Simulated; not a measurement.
# Mo: energy landscapes, part 2 of 2

Aim: for Mo, disturb the structure and relax it again and break the symmetry and see whether a relaxation comes back.

DFT PBE, scalar-relativistic, plane waves, PAW.

## 8. Relaxing from there

File input.yaml:

```yaml
crystal:
  lattice:
    - [2.5852107518, -0.0400506798, 0.0102284053]
    - [-1.3272902821, 2.4771289678, 0.0604862381]
    - [0.0093265177, 0.0690697232, 2.6335064644]
  atoms:
    - { symbol: Mo, position: [0.0, 0.0, 0.5] }
basis:
  ecutwfc: 420
kpoints:
  mp_grid: { grid: [12, 12, 14] }
hamiltonian:
  xc: pbe
scf:
  occupations: { method: gaussian, width: 0.15 }
output:
  forces: true
  stress: true
  eigenvalues: true
  write_density: true
  write_potential: true
  elf: true
  volumetric_format: npy
relax:
  adjacent_minimum: "off"
  f_tol: 0.01
  max_steps: 80
```

Started as:

```sh
$ dft run input.yaml --threads 1 --pin off --max-ram 2560MiB --backend cpu --events-out ev --progress --plain --runs-dir out
```

What it wrote:

```text
Warning: output.stress: scf.convergence.dr2_threshold = 1e-7 eV (the SCF's general default) is looser than the 1e-10 eV advised for a printed stress (1e-10 eV for each atom of the cell: 1). What an SCF threshold leaves in a stress goes as its square root, and in the free energy as the threshold itself, and one threshold admits the most on a small cell: of the crystals measured, under no hybrid functional and no lock of the moments, on runs that ended without the residual-converged pass, on stresses that held no estimate of that error, the worst erred by over 100 MPa in a component at 1e-7 eV an atom and by under 5 at 1e-10. Every solve of this run answers to scf.convergence.dr2_threshold, and the tensor of one is reported: a single SCF on the reported geometry and on this run's grids (its basis.xc_grid and basis.ecutrho_ratio typed), with scf.convergence.dr2_threshold at 1e-10 eV or tighter, prints it and tightens no other solve. Else set scf.convergence.dr2_threshold to 1e-10 eV or tighter. The threshold is an SCF's pass mark: one that does not reach it within its budget of iterations ends unconverged, or closes short of it on a stop that the run arms, and scf.convergence.dr2_threshold's page says what that costs each kind of run
Warning: RAYON_NUM_THREADS=1 ignored (pool sized by the plan → 1); use --threads N
Engine: dft, x86_64-unknown-linux-gnu
Pseudopotentials: kind: paw
Pseudopotential: Mo, paw, valence charge 14, recommended cutoff 420 eV (normal), Mo.paw
Functional definition: PBE
  parameter kappa = 0.804
  parameter beta = 0.06672455060314922
  exchange = pbe_x(kappa = kappa, mu = beta*pi^2/3)
  correlation = pbe_c(beta = beta)
Crystal: 1 atoms, lattice volume = 16.713 Å³
Basis set: ecut = 420 eV, 335 PW (Γ), exchange–correlation on 36×40×36 points (8 copies of the dense FFT grid, shifted against one another)
Bands: 11, of which v1, the nominal top of the filled ones, is band 7 counted from 1 (6 counted from 0)
Symmetry: 2 space group operations
Space group: P-1 (ITA 2), of the structure as read, at distance tolerance 2.6e-5 Å
k-points: 1012 of 2016
Non-local potential: Mo, projectors of the file, l = 0: 3, l = 1: 2, l = 2: 2, l = 3: 1
PAW form: soft (Blöchl's): semilocal exchange-correlation on the pseudo side does not see the compensation charge
PAW one-centre angular grid: Mo, 590 points (default); XC on 64 Gauss nodes
Initial density: superposition of atomic densities (neutral atoms: chi_scale 0, normalization atom), corrected by the library's trained network
Initial wavefunctions: pseudopotential atomic-orbital guess
Functional: x = pbe(κ = 0.804, μ = 0.2195149727645171), c = pbe(β = 0.06672455060314922)
SCF iter   1: F=—  HF=-4955.125382 eV  |F-HF|=—  |Δ(HF+E_count)|=         —  Δρ=8.77e-3  dr2=6.28e-3  ethr=1.77e-3  ⟨swp⟩=5.0  Hψ=62210  notcnv=0
preconditioner: auto → none  [metal: Δε(μ)=0.001 eV  Ē_g=7.598 eV  σ=0.150 eV  W_gap=0.00  n_scr=4 (ndim 8)  ℏωp=22.2 eV  f_vac=0.000  D(μ)=0.98/eV (n_scr^D=8)  sad-step TF]
SCF iter   2: F=—  HF=-4955.123694 eV  |F-HF|=—  |Δ(HF+E_count)|=   1.69e-3  Δρ=4.69e-3  dr2=1.83e-3  ethr=4.48e-5  ⟨swp⟩=1.4  Hψ=20185  notcnv=0
SCF iter   3: F=—  HF=-4955.123203 eV  |F-HF|=—  |Δ(HF+E_count)|=   4.91e-4  Δρ=3.97e-4  dr2=1.70e-5  ethr=1.30e-5  ⟨swp⟩=2.1  Hψ=17197  notcnv=0
SCF iter   4: F=—  HF=-4955.123213 eV  |F-HF|=—  |Δ(HF+E_count)|=   9.57e-6  Δρ=1.91e-4  dr2=6.40e-6  ethr=1.22e-7  ⟨swp⟩=2.0  Hψ=18274  notcnv=0
iter 5 did not close the SCF: its close was put off for the readings that it lacked (scf_convergence_deferred on its scf_iter line)
SCF iter   5: F=-4955.123210 eV  HF=-4955.123210 eV  |F-HF|=7.13e-9  |Δ(HF+E_count)|=   2.48e-6  Δρ=2.04e-5  dr2=2.48e-8  ethr=4.57e-8  ⟨swp⟩=2.6  Hψ=17365  notcnv=0
SCF iter   6: F=-4955.123210 eV  HF=-4955.123210 eV  |F-HF|=1.81e-10  |Δ(HF+E_count)|=   1.38e-8  Δρ=4.33e-6  dr2=7.89e-10  ethr=1.77e-10  ⟨swp⟩=5.0  Hψ=57052  notcnv=0
SCF 1 converged in 6 iterations: F = -4955.123210 eV  dr2 = 7.89e-10
relax step   1: F+E_penalty+E_count = -4955.12321012 eV  Δ(F+E_penalty+E_count) = +0.000e0 eV  max|allowed force component| = 0.000e0 eV/Å  Δτ_max = 0.0000 Å  (6 SCF iters, accepted)
SCF converged after 6 iterations
Free energy (F): -4955.123210 eV
Harris-Foulkes:  -4955.123210 eV  (|F-HF|=1.81e-10)
Internal energy: -4955.112114 eV  (E = F + TS)
E sigma→0 (E₀):  -4955.117662 eV
Entropy (-TS):   -0.011096 eV (-11.096 meV/atom)
Fermi energy:    19.554237 eV
--- Per-component energies (eV) ---
  E_band       = -74.860689
  E_kinetic    = 441.930347
  E_local      = -871.991162  (includes V_loc(G=0)·N_el)
  E_nonlocal   = 144.420622
  E_hartree    = 292.058744
  E_xc         = -183.165051
  E_vxc        = -228.582854  (∫ρ·V_xc dr)
  E_paw        = -3201.836840  (= ΣΔE_a)
  E_vpaw       = -144.755250  (= ΣTr[D̂ρ^β])
  E_aug_tail   = 0.000042  (compensation charges beyond the density's cutoff)
  E_ewald      = -1576.528817
  E_smearing   = -0.011096  (= −TS)
  E_closure    = 0.000000  (closes the sum)
  Σ components = -4955.123210   (vs F -4955.123210, Δ=0.00e0)
--- Forces (eV/Å), atoms counted from 1 ---
  atom   1  Mo     0.00000000     0.00000000     0.00000000
  max |Σ_I F_I| component: 0.00e0 eV/Å
--- Stress (GPa, compression-positive) ---
       10.682793      -1.470058       0.741850
       -1.470058       9.863744       5.355634
        0.741850       5.355639     -10.731534
  P = ⅓ Tr σ = 3.2717 GPa (32.717 kbar)
--- Band table (eV; the first three rows and the last of 1012) ---
  k-point 0: bands = ["-41.6461", "-15.0394", "-14.9711", "-14.7115", "12.6737", "15.2072", "17.5039", "19.6852", "23.0480", "23.5834", "32.6148"]
  k-point 1: bands = ["-41.6377", "-15.0972", "-14.9785", "-14.7062", "12.8217", "15.3642", "17.5351", "19.7128", "22.8691", "23.4236", "32.7131"]
  k-point 2: bands = ["-41.6140", "-15.2869", "-14.9687", "-14.6911", "13.2199", "15.8382", "17.6242", "19.7909", "22.4025", "23.0005", "32.0298"]
  k-point 1011: bands = ["-41.1933", "-16.2780", "-16.0398", "-15.1069", "14.1738", "15.7514", "19.2762", "23.8095", "25.5007", "25.7326", "26.8291"]
--- Relaxed structure (1 steps of the walk, 1 accepted, 0 SCFs on fresh bases) ---
  F+E_penalty+E_count = -4955.12321012 eV   max|allowed force component| = 0.000e0 eV/Å
  atoms:
    - { symbol: Mo, position: [-1.734723475976807e-18, 0.0, 0.49999999999999994] }
```

Run time: 15 s. Hardware: 1 thread of Intel Xeon Platinum 8488C (Sapphire Rapids), shared host; peak memory 0.52 GiB.

Density in a lattice plane of the grid's cell (edges 2.59 and 2.63 Å, at 1.000 of the third edge), which holds Mo.

Values in e/Å³, 12 rows by 12 columns:
```
0.63 0.56 0.43 0.32 0.25 0.22 0.21 0.22 0.25 0.32 0.44 0.57
1.45 1.22 0.80 0.47 0.31 0.25 0.24 0.25 0.32 0.48 0.81 1.24
3.44 2.91 1.84 0.93 0.48 0.33 0.30 0.33 0.49 0.96 1.88 2.94
5.67 5.07 3.54 1.86 0.82 0.46 0.38 0.46 0.84 1.90 3.59 5.10
6.51 6.33 5.09 2.95 1.27 0.61 0.48 0.61 1.29 2.98 5.12 6.34
6.35 6.54 5.73 3.51 1.53 0.69 0.52 0.69 1.53 3.51 5.73 6.54
6.51 6.34 5.12 2.98 1.29 0.61 0.48 0.61 1.27 2.95 5.09 6.33
5.67 5.10 3.59 1.90 0.84 0.46 0.38 0.46 0.82 1.86 3.54 5.07
3.44 2.94 1.88 0.96 0.49 0.33 0.30 0.33 0.48 0.93 1.84 2.91
1.45 1.24 0.81 0.48 0.32 0.25 0.24 0.25 0.31 0.47 0.80 1.22
0.63 0.57 0.44 0.32 0.25 0.22 0.21 0.22 0.25 0.32 0.43 0.56
0.46 0.42 0.35 0.28 0.23 0.21 0.20 0.21 0.23 0.28 0.35 0.42
```
Columns run along the first of these edges and rows up along the second, over one cell in 12 and 12 even steps from the bottom left corner. Atoms in the plane (fractional): Mo at (1.00, 0.50).

ELF in the same plane.

Ten even steps from '0' (0.19) to '9' (0.77):
```
222211112233333221111222
332211001123332110011233
554310000012221000012345
877532000011111000024577
998754200001110001246789
999876421001110012467899
899987642111111124678999
567898764211112246789876
345799875322222357899754
124799975322222357999742
345799875322222357899754
567898764221111246789876
899987642111111124678999
999876421001110012467899
998764210001110000245789
877542000011111000023577
554321000012221000001345
333211001123332110011223
222211112233333221111222
222222222334443322222222
```
Columns run along the first of these edges and rows up along the second, over one cell in 24 and 20 even steps from the bottom left corner. Atoms in the plane (fractional): Mo at (1.00, 0.50).

Both are smooth fields of the valence electrons: close to the nuclei they are not physical.

## 9. Changed: ecutwfc 600 eV, xc lda

Edit input.yaml of step 8 so:

```diff
@@ -8,3 +8,3 @@
 basis:
-  ecutwfc: 420
+  ecutwfc: "600 eV"
 kpoints:
@@ -12,3 +12,3 @@
 hamiltonian:
-  xc: pbe
+  xc: lda
 scf:
@@ -17,8 +17,4 @@
   forces: true
+  eigenvalues: true
   stress: true
-  eigenvalues: true
-  write_density: true
-  write_potential: true
-  elf: true
-  volumetric_format: npy
 relax:
```

Started as:

```sh
$ dft run input.yaml --threads 1 --pin off --max-ram 2560MiB --backend cpu --events-out ev --progress --plain --runs-dir out
```

What it wrote, shortened:

```text
Warning: output.stress: scf.convergence.dr2_threshold = 1e-7 eV (the SCF's general default) is looser than the 1e-10 eV advised for a printed stress (1e-10 eV for each atom of the cell: 1). What an SCF threshold leaves in a stress goes as its square root, and in the free energy as the [...]
Warning: RAYON_NUM_THREADS=1 ignored (pool sized by the plan → 1); use --threads N
[...]
Pseudopotentials: kind: paw
Pseudopotential: Mo, paw, valence charge 14, recommended cutoff 420 eV (normal), Mo.paw
Functional definition: SPW92
[...]
Crystal: 1 atoms, lattice volume = 16.713 Å³
Basis set: ecut = 600 eV, 569 PW (Γ)
Bands: 11, of which v1, the nominal top of the filled ones, is band 7 counted from 1 (6 counted from 0)
Symmetry: 2 space group operations
Space group: P-1 (ITA 2), of the structure as read, at distance tolerance 2.6e-5 Å
k-points: 1012 of 2016
[...]
SCF iter   1: F=—  HF=-4841.924570 eV  |F-HF|=—  |Δ(HF+E_count)|=         —  Δρ=1.05e-2  dr2=8.07e-3  ethr=1.77e-3  ⟨swp⟩=5.0  Hψ=67115  notcnv=0
[...]
relax step   1: F+E_penalty+E_count = -4841.92145439 eV  Δ(F+E_penalty+E_count) = +0.000e0 eV  max|allowed force component| = 0.000e0 eV/Å  Δτ_max = 0.0000 Å  (6 SCF iters, accepted)
SCF converged after 6 iterations
Free energy (F): -4841.921454 eV
[...]
E sigma→0 (E₀):  -4841.915844 eV
Entropy (-TS):   -0.011221 eV (-11.221 meV/atom)
Fermi energy:    19.250998 eV
[...]
--- Forces (eV/Å), atoms counted from 1 ---
  atom   1  Mo     0.00000000     0.00000000     0.00000000
[...]
--- Stress (GPa, compression-positive) ---
       -1.948455      -1.648956       0.690272
       -1.648956      -0.969349       5.012997
        0.690272       5.013003     -21.479164
  P = ⅓ Tr σ = -8.1323 GPa (-81.323 kbar)
--- Band table (eV; the first three rows and the last of 1012) ---
  k-point 0: bands = ["-41.7995", "-15.2364", "-15.1693", "-14.9137", "12.3599", "14.9337", "17.2124", "19.3812", "22.7416", "23.2798", "32.3609"]
[...]
--- Relaxed structure (1 steps of the walk, 1 accepted, 0 SCFs on fresh bases) ---
  F+E_penalty+E_count = -4841.92145439 eV   max|allowed force component| = 0.000e0 eV/Å
  atoms:
    - { symbol: Mo, position: [-1.734723475976807e-18, 0.0, 0.49999999999999994] }
```

It took 20 s on 1 thread of Intel Xeon Platinum 8488C (Sapphire Rapids), shared host; peak memory 0.62 GiB.

| run | ending | energy change | pressure (GPa) | gap (eV) | force (eV/Å) | cycles | time |
| --- | --- | --- | --- | --- | --- | --- | --- |
| step 8 | converged | - | 3.3 | 0.00 | 0.00 | - | 15 s |
| variant | converged | not comparable | -8.1 | 0.00 | 0.00 | - | 20 s |

After a change of functional the difference of the totals has no physical meaning; the pressure goes from 3.3 to -8.1 GPa. The cutoff changed too.

## 10. Summary of results

What follows sums up all 2 parts. Changes of volume or cell count from the first structure of part 1.

| quantity | value |
| --- | --- |
| cost of the disturbance (symmetry broken, then relaxed, step 3) | -118.5 meV/atom |
| end of the relaxation, from the reference (symmetry broken, then relaxed, step 3) | -878.0 meV/atom |
| final space group (symmetry broken, then relaxed, step 3) | Im-3m (tolerance 0.05 Å; reference P6/mmm) |
| volume change (symmetry broken, then relaxed, step 3) | -5.92 % |
| cost of the disturbance (test of stability by relaxation, step 6) | 29.3 meV/atom |
| end of the relaxation, from the reference (test of stability by relaxation, step 6) | +29.3 meV/atom |
| final space group (test of stability by relaxation, step 6) | P-1 (tolerance 0.05 Å; reference P6/mmm) |
| step 9, run with ecutwfc 600 eV, xc lda (against step 8) | converged; the pressure goes from 3.3 to -8.1 GPa |

What this shows: Test of stability by relaxation, step 6: it ends 29.3 meV/atom above the reference, since the strained cell was held fixed.
